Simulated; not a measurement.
# TiMo: what a guessed cell relaxes into

Where does this trial cell of TiMo go when cell and atoms are let free?

Method: DFT PBE, scalar-relativistic, plane waves, PAW.

3 further runs of the same task are left out: 2 that didn't finish, 1 set aside as unsound or not needed.

## (1) The starting structure

It takes space group Fm-3m (No. 225, cubic). The conventional cell has a = 4.716 Å, b = 4.716 Å, c = 4.716 Å, α = 90.00°, β = 90.00°, γ = 90.00°. Around Ti (site symmetry m-3m) lie 6 Mo at 2.36 Å. Mo (site symmetry m-3m) has 6 Ti at 2.36 Å as nearest neighbours.

As a file:

```
CELL_PARAMETERS angstrom
0.00000 2.35818 2.35818
2.35818 0.00000 2.35818
2.35818 2.35818 0.00000
ATOMIC_POSITIONS crystal
Ti 0.00000 0.00000 0.00000
Mo 0.50000 0.50000 0.50000
```

A structure generator made this guess: species swapped into a database cell of LuS (Fm-3m, No. 225), with Ti on the Lu sites and Mo on the S sites. Lengths come from tabulated atomic sizes and are only a guess.

## (2) A first look at the guess

The input, input.yaml:

```yaml
crystal:
  lattice:
    - [0.0, 2.35817913, 2.35817913]
    - [2.35817913, 0.0, 2.35817913]
    - [2.35817913, 2.35817913, 0.0]
  atoms:
    - { symbol: Ti, position: [0.0, 0.0, 0.0] }
    - { symbol: Mo, position: [0.5, 0.5, 0.5] }
basis:
  ecutwfc: 420
kpoints:
  mp_grid: { grid: [6, 6, 6] }
hamiltonian:
  xc: pbe
scf:
  occupations: { method: gaussian, width: 0.1 }
  lower_state_search: "off"
output:
  forces: true
  stress: true
  eigenvalues: true
```

Command:

```
$ dft run input.yaml --threads 1 --pin off --max-ram 2048MiB --backend cpu --events-out ev --progress --plain --runs-dir out
```

The program printed, shortened:

```text
Warning: RAYON_NUM_THREADS=1 ignored (pool sized by the plan → 1); use --threads N
[...]
Pseudopotentials: kind: paw
Pseudopotential: Ti, paw, valence charge 12, recommended cutoff 420 eV (normal), Ti.paw
Pseudopotential: Mo, paw, valence charge 14, recommended cutoff 420 eV (normal), Mo.paw
Functional definition: PBE
[...]
Crystal: 2 atoms, lattice volume = 26.228 Å³
Basis set: ecut = 420 eV, 531 PW (Γ), exchange–correlation on 48×48×48 points (8 copies of the dense FFT grid, shifted against one another)
Bands: 17, of which v1, the nominal top of the filled ones, is band 13 counted from 1 (12 counted from 0)
Symmetry: 48 space group operations
Space group: Fm-3m (ITA 225), of the structure as read, at distance tolerance 3.0e-5 Å
[...]
SCF converged after 6 iterations
Free energy (F): -7452.605160 eV
[...]
E sigma→0 (E₀):  -7452.599454 eV
Entropy (-TS):   -0.011412 eV (-5.706 meV/atom)
Fermi energy:    21.630449 eV
[...]
--- Forces (eV/Å), atoms counted from 1 ---
  atom   1  Ti    -0.00000000     0.00000000     0.00000000
  atom   2  Mo     0.00000000    -0.00000000     0.00000000
[...]
--- Stress (GPa, compression-positive) ---
       67.184612       0.000000       0.000000
        0.000000      67.184612      -0.000000
       -0.000000       0.000000      67.184612
  P = ⅓ Tr σ = 67.1846 GPa (671.846 kbar)
--- Band table (eV; the first three rows and the last of 16) ---
  k-point 0: bands = ["-38.6378", "-34.2293", "-13.0354", "-13.0354", "-13.0354", "-10.3237", "-10.3237", "-10.3237", "15.1680", "17.8145", "17.8145", "17.8567", "17.8567", "17.8567", "27.3846", "27.3846", "27.3846"]
[...]
```

It took 0.79 s on 1 thread of Arm Neoverse V1, shared host; peak memory 0.27 GiB.

From the probe: pressure 67.2 GPa, largest force 0.00 eV/Å, gap on this mesh none (metal). A cheap, loose relaxation comes first.

[end of part 1 of 3]
